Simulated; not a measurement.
**C2H3F2GaSi: one molecule under many settings**

Aim: run C2H3F2GaSi under a spread of inputs, and see what each costs and gives.

Program: an electronic-structure code, Gaussian basis. Level of theory: the settings change from run to run. These are calculated values, not measurements.

**1. The relaxed structure**

The geometry comes from an earlier relaxation with PBE0-D4 in a triple-zeta def2 set; it is a stationary point, not always the lowest conformer.

9 atoms, charge 0, spin multiplicity 1.

Atoms are counted from 1 here; the program's logs count them from 0.

Bond lengths: C1–C2 1.207 Å, C1–H7 1.067 Å, C2–Si3 1.820 Å, Si3–F4 1.593 Å, Si3–F5 1.593 Å, Si3–Ga6 2.419 Å, Ga6–H8 1.567 Å, Ga6–H9 1.567 Å. Angles: C2–C1–H7 178.9°, C1–C2–Si3 172.7°, C2–Si3–F4 107.8°, C2–Si3–F5 107.8°, C2–Si3–Ga6 110.8°, F4–Si3–F5 105.7°, F4–Si3–Ga6 112.3°, F5–Si3–Ga6 112.3°, Si3–Ga6–H8 120.0°, Si3–Ga6–H9 119.8°, H8–Ga6–H9 120.2°.

Geometry (Å):

```xyz
9

C     1.3313   -2.1552   -0.3274
C     0.9425   -1.0323   -0.5390
Si    0.2212    0.6331   -0.6727
F    -0.4336    0.7645   -2.1193
F     1.4179    1.6848   -0.6436
Ga   -1.3807    1.0183    1.0978
H     1.6871   -3.1461   -0.1567
H    -2.8857    0.6333    0.8889
H    -0.9000    1.5997    2.4719
```

**2. r2SCAN50/cc-pVTZ**

Options: charge +1, multiplicity 2, D4 dispersion, the search for lower states set to off.

The input, in.yaml:

```yaml
crystal:
  periodic: [false, false, false]
  atoms:
    - {symbol: C, position_ang: [1.331339, -2.155195, -0.327364]}
    - {symbol: C, position_ang: [0.942474, -1.032311, -0.539033]}
    - {symbol: Si, position_ang: [0.221224, 0.633056, -0.672694]}
    - {symbol: F, position_ang: [-0.433602, 0.764466, -2.119253]}
    - {symbol: F, position_ang: [1.417857, 1.684769, -0.643572]}
    - {symbol: Ga, position_ang: [-1.380701, 1.018349, 1.097827]}
    - {symbol: H, position_ang: [1.687092, -3.146129, -0.156685]}
    - {symbol: H, position_ang: [-2.885705, 0.633290, 0.888932]}
    - {symbol: H, position_ang: [-0.899979, 1.599716, 2.471852]}
basis:
  gaussian: {orbitals: cc-pVTZ}
total_charge: 1
magnetization: {spin_polarized: true, initial_magnetization: 1}
hamiltonian: {xc: {name: r2SCAN50}, dispersion: d4}
scf: {lower_state_search: off}
```

Launch:

```console
> dft run in.yaml --threads 4 --pin off --events-out ev --progress --plain --max-ram 10444MiB
```

Log:

```text
Functional definition: r2SCAN50
  name "r2SCAN50"
  cite "Bursch, Neugebauer, Ehlert & Grimme, J. Chem. Phys. 156, 134105 (2022) doi:10.1063/5.0086040"
  cite "Furness, Kaplan, Ning, Perdew & Sun, J. Phys. Chem. Lett. 11, 8208 (2020) doi:10.1021/acs.jpclett.0c02405"
  cite "Furness, Kaplan, Ning, Perdew & Sun, J. Phys. Chem. Lett. 11, 9248 (2020) doi:10.1021/acs.jpclett.0c03077"
  parent r2scan
  parameter a = 0.5
  parameter k0 = 0.174
  parameter k1 = 0.065
  parameter a1 = 4.9479
  exchange = (1 - a)*r2scan_x(k0 = k0, k1 = k1, a1 = a1) + a*exact_x
  correlation = r2scan_c
these checks for a lower state are left out or cut short: stability, starts, cluster_reference, orbital_swaps, neighbouring_geometries, increment
1667 factors; their error is unknown
mean field evaluation 1: about -67785.8225 eV, gradient 5.6e1 eV
mean field evaluation 2: about -67753.5949 eV, gradient 8.8e1 eV
mean field evaluation 4: about -67797.4505 eV, gradient 1.1e1 eV
mean field evaluation 8: about -67798.1532 eV, gradient 1.1e0 eV
mean field evaluation 16: about -67799.1738 eV, gradient 3.0e-1 eV
mean field -67799.69166112 eV, -2491.5927122645 hartree, gradient 2.1e-6 eV, S^2 0.783233; 0 other end points of the search recorded, 0 dependent functions left out
reference -67799.69167103 eV, -2491.5927126286 hartree; 39, 38 occupied and 200, 201 virtual orbitals, 1667 factors
Total energy: -67799.76117404 eV, -2491.5952668174 hartree
Checks for a lower state left out: stability, starts, cluster_reference, orbital_swaps, neighbouring_geometries, increment
```

Run time: 10 s. Hardware: 4 threads of Intel Xeon Platinum 8488C, shared host; peak memory 1 GiB.

⟨S²⟩ 0.783.

**3. rPW86-PBE/x2c-TZVPPall**

Options: charge -1, multiplicity 2, atoms shaken by 0.15 Å, finite nuclei, rVV10 dispersion, the search for lower states set to light.

The input, in.yaml:

```yaml
crystal:
  periodic: [false, false, false]
  atoms:
    - {symbol: C, position_ang: [1.258124, -2.270090, -0.239514]}
    - {symbol: C, position_ang: [1.089720, -0.862522, -0.336185]}
    - {symbol: Si, position_ang: [-0.103135, 0.776255, -0.613652]}
    - {symbol: F, position_ang: [-0.597661, 0.687504, -2.322137]}
    - {symbol: F, position_ang: [1.207003, 1.481338, -0.766031]}
    - {symbol: Ga, position_ang: [-1.520299, 1.251514, 1.173274]}
    - {symbol: H, position_ang: [1.741428, -3.031733, -0.327810]}
    - {symbol: H, position_ang: [-2.806722, 0.717504, 0.971482]}
    - {symbol: H, position_ang: [-0.754688, 1.321469, 2.370154]}
basis:
  gaussian: {orbitals: x2c-TZVPPall, nuclear_model: gaussian}
total_charge: -1
magnetization: {spin_polarized: true, initial_magnetization: 1}
hamiltonian: {xc: {name: rPW86-PBE}, dispersion: rvv10}
scf: {lower_state_search: light}
```

The command is unchanged.

Log (excerpt; [...] marks lines left out):

```text
Functional definition: rPW86-PBE+rVV10
  name "rPW86-PBE+rVV10"
  cite "Murray, Lee & Langreth, J. Chem. Theory Comput. 5, 2754 (2009) doi:10.1021/ct900365q"
  cite "Perdew, Burke & Ernzerhof, Phys. Rev. Lett. 77, 3865 (1996) doi:10.1103/PhysRevLett.77.3865"
  cite "Vydrov & Van Voorhis, J. Chem. Phys. 133, 244103 (2010) doi:10.1063/1.3521275"
  cite "Sabatini, Gorni & de Gironcoli, Phys. Rev. B 87, 041108(R) (2013) doi:10.1103/PhysRevB.87.041108"
  parent "pbe"
[...]
1513 factors; their error is unknown
[...]
mean field -68392.18174134 eV, -2513.3663211086 hartree, gradient 1.9e-5 eV, S^2 0.753708; 2 other end points of the search recorded, 0 dependent functions left out
reference -68392.18186709 eV, -2513.3663257297 hartree; 40, 39 occupied and 216, 217 virtual orbitals, 1513 factors
Total energy: -68392.18186709 eV, -2513.3663257297 hartree
Relativity: scalar
```

Run time: 9.5 s. Hardware: 4 threads of Intel Xeon Platinum 8488C, shared host; peak memory 0.64 GiB.

⟨S²⟩ 0.754.

**4. r2SCANh/STO-3G**

This run has unrestricted orbitals, atoms shaken by 0.08 Å, a point charge of 2.00 e beside it, D4 dispersion.

The input, in.yaml:

```yaml
crystal:
  periodic: [false, false, false]
  atoms:
    - {symbol: C, position_ang: [1.309666, -2.113800, -0.324724]}
    - {symbol: C, position_ang: [1.026754, -1.157517, -0.579153]}
    - {symbol: Si, position_ang: [0.118954, 0.659929, -0.661170]}
    - {symbol: F, position_ang: [-0.555696, 0.784845, -2.214235]}
    - {symbol: F, position_ang: [1.366555, 1.660084, -0.831474]}
    - {symbol: Ga, position_ang: [-1.254940, 1.045407, 1.043986]}
    - {symbol: H, position_ang: [1.651511, -3.130190, -0.166669]}
    - {symbol: H, position_ang: [-2.887626, 0.738992, 0.934550]}
    - {symbol: H, position_ang: [-0.859613, 1.703526, 2.486104]}
basis:
  gaussian: {orbitals: STO-3G, point_charges: [{charge: 2.00, position_ang: [5.815, 0.031, 0.050]}]}
magnetization: {spin_polarized: true, initial_magnetization: 0}
hamiltonian: {xc: {name: r2SCANh}, dispersion: d4}
output: {forces: true}
```

Same command.

Log (excerpt; [...] marks lines left out):

```text
Functional definition: r2SCANh
  name "r2SCANh"
  cite "Bursch, Neugebauer, Ehlert & Grimme, J. Chem. Phys. 156, 134105 (2022) doi:10.1063/5.0086040"
  cite "Furness, Kaplan, Ning, Perdew & Sun, J. Phys. Chem. Lett. 11, 8208 (2020) doi:10.1021/acs.jpclett.0c02405"
  cite "Furness, Kaplan, Ning, Perdew & Sun, J. Phys. Chem. Lett. 11, 9248 (2020) doi:10.1021/acs.jpclett.0c03077"
  parent r2scan
[...]
591 factors; integrals over basis functions are off by at most 7.6e-5 eV
[...]
mean field -66995.44667010 eV, -2462.0372539816 hartree, gradient 3.9e-6 eV, S^2 0.709763; 8 other end points of the search recorded, 0 dependent functions left out
[...]
reference -66995.44667638 eV, -2462.0372542122 hartree; 39, 39 occupied and 11, 11 virtual orbitals, 591 factors
Total energy: -66995.50758504 eV, -2462.0394925643 hartree
Atom 0 at     1.309666    -2.113800    -0.324724 Å, force    11.069371   -35.151111     8.466864 eV/Å
Atom 1 at     1.026754    -1.157517    -0.579153 Å, force   -11.922998    37.086133    -8.376165 eV/Å
Atom 2 at     0.118954     0.659929    -0.661170 Å, force     0.338303    -2.815188    -3.262368 eV/Å
Atom 3 at    -0.555696     0.784845    -2.214235 Å, force     0.615507    -0.349558     1.950504 eV/Å
Atom 4 at     1.366555     1.660084    -0.831474 Å, force     1.112538     0.674754     0.225255 eV/Å
Atom 5 at    -1.254940     1.045407     1.043986 Å, force    -2.754097     0.736584     3.149909 eV/Å
Atom 6 at     1.651511    -3.130190    -0.166669 Å, force    -0.356682     0.480401     0.153036 eV/Å
Atom 7 at    -2.887626     0.738992     0.934550 Å, force     2.598494     0.444878     0.098769 eV/Å
Atom 8 at    -0.859613     1.703526     2.486104 Å, force    -0.551921    -1.078308    -2.349651 eV/Å
Dipole moment:    -0.459658     0.174675     0.260558 e Å
```

Run time: 26 s. Hardware: 4 threads of Intel Xeon Platinum 8488C, shared host.

Largest force 39.846 eV/Å, dipole 2.67 D, ⟨S²⟩ 0.710. The spin excess of 0.71 shows a contaminated determinant.

**5. LC-wPBE/def2-TZVPP**

Options: density fitting with def2-universal-jkfit, the search for lower states set to off.

The input, in.yaml:

```yaml
crystal:
  periodic: [false, false, false]
  atoms:
    - {symbol: C, position_ang: [1.331339, -2.155195, -0.327364]}
    - {symbol: C, position_ang: [0.942474, -1.032311, -0.539033]}
    - {symbol: Si, position_ang: [0.221224, 0.633056, -0.672694]}
    - {symbol: F, position_ang: [-0.433602, 0.764466, -2.119253]}
    - {symbol: F, position_ang: [1.417857, 1.684769, -0.643572]}
    - {symbol: Ga, position_ang: [-1.380701, 1.018349, 1.097827]}
    - {symbol: H, position_ang: [1.687092, -3.146129, -0.156685]}
    - {symbol: H, position_ang: [-2.885705, 0.633290, 0.888932]}
    - {symbol: H, position_ang: [-0.899979, 1.599716, 2.471852]}
basis:
  gaussian: {orbitals: def2-TZVPP, fitting: {mean_field: def2-universal-jkfit}}
hamiltonian: {xc: {name: LC-wPBE}}
scf: {lower_state_search: off}
```

Same command.

Log (excerpt; [...] marks lines left out):

```text
Functional definition: LC-wPBE
  name "LC-wPBE"
  cite "Vydrov & Scuseria, J. Chem. Phys. 125, 234109 (2006) doi:10.1063/1.2409292"
  cite "Heyd & Scuseria, J. Chem. Phys. 120, 7274 (2004) doi:10.1063/1.1668634"
  cite "Ernzerhof & Perdew, J. Chem. Phys. 109, 3313 (1998) doi:10.1063/1.476928"
  cite "Perdew, Burke & Ernzerhof, Phys. Rev. Lett. 77, 3865 (1996) doi:10.1103/PhysRevLett.77.3865"
  parent pbe
[...]
752 factors; integrals over basis functions are off by at most 1.6e0 eV
752 factors; integrals over basis functions are off by at most 1.3e-4 eV
[...]
mean field -67803.24525128 eV, -2491.7233042941 hartree, gradient 4.0e-6 eV, S^2 0.000000; 0 other end points of the search recorded, 0 dependent functions left out
reference -67803.24525128 eV, -2491.7233042944 hartree; 39, 39 occupied and 217, 217 virtual orbitals, 752 factors
Total energy: -67803.24525128 eV, -2491.7233042944 hartree
Checks for a lower state left out: stability, starts, cluster_reference, orbital_swaps, neighbouring_geometries, increment
```

Wall time 1.6 s (4 threads of Intel Xeon Platinum 8488C, shared host); peak memory 0.62 GiB.

**6. PBE0/def2-TZVPP**

Options: a grid of angular degree 11, a point charge of 0.50 e beside it, D3(BJ) with three-body dispersion, high accuracy.

in.yaml, as its differences from that of step 5:

```diff
@@ -13,4 +13,4 @@
 basis:
-  gaussian: {orbitals: def2-TZVPP, fitting: {mean_field: def2-universal-jkfit}}
-hamiltonian: {xc: {name: LC-wPBE}}
-scf: {lower_state_search: off}
+  gaussian: {orbitals: def2-TZVPP, final_grid: {core_spheres: 5, valence_spheres: 4, degree: 11}, point_charges: [{charge: 0.50, position_ang: [4.553, -0.925, 0.426]}]}
+hamiltonian: {xc: {name: PBE0}, dispersion: d3bjatm}
+accuracy: high
```

The command is unchanged.

Log:

```text
Functional definition: PBE0
  name "PBE0"
  cite "Adamo & Barone, J. Chem. Phys. 110, 6158 (1999) doi:10.1063/1.478522"
  cite "Perdew, Burke & Ernzerhof, Phys. Rev. Lett. 77, 3865 (1996) doi:10.1103/PhysRevLett.77.3865"
  parent pbe
  parameter a = 0.25
  parameter kappa = 0.804
  parameter beta = 0.06672455060314922
  exchange = (1 - a)*pbe_x(kappa = kappa, mu = beta*pi^2/3) + a*exact_x
  correlation = pbe_c(beta = beta)
4175 factors; integrals over basis functions are off by at most 3.1e-8 eV
mean field evaluation 1: about -67791.8086 eV, gradient 6.4e1 eV
mean field evaluation 2: about -67785.9550 eV, gradient 8.6e1 eV
mean field evaluation 4: about -67799.0008 eV, gradient 6.5e0 eV
mean field evaluation 8: about -67799.2898 eV, gradient 6.1e-1 eV
mean field evaluation 16: about -67799.2907 eV, gradient 2.9e-4 eV
mean field -67799.29072677 eV, -2491.5779781991 hartree, gradient 2.3e-8 eV, S^2 0.000000; 0 other end points of the search recorded, 0 dependent functions left out
reference -67799.29072879 eV, -2491.5779782731 hartree; 39, 39 occupied and 217, 217 virtual orbitals, 4175 factors
Total energy: -67799.46604365 eV, -2491.5844209756 hartree
```

Wall time 8 s (4 threads of Intel Xeon Platinum 8488C, shared host); peak memory 1.8 GiB.

(Part 1 of 2 ends here.)
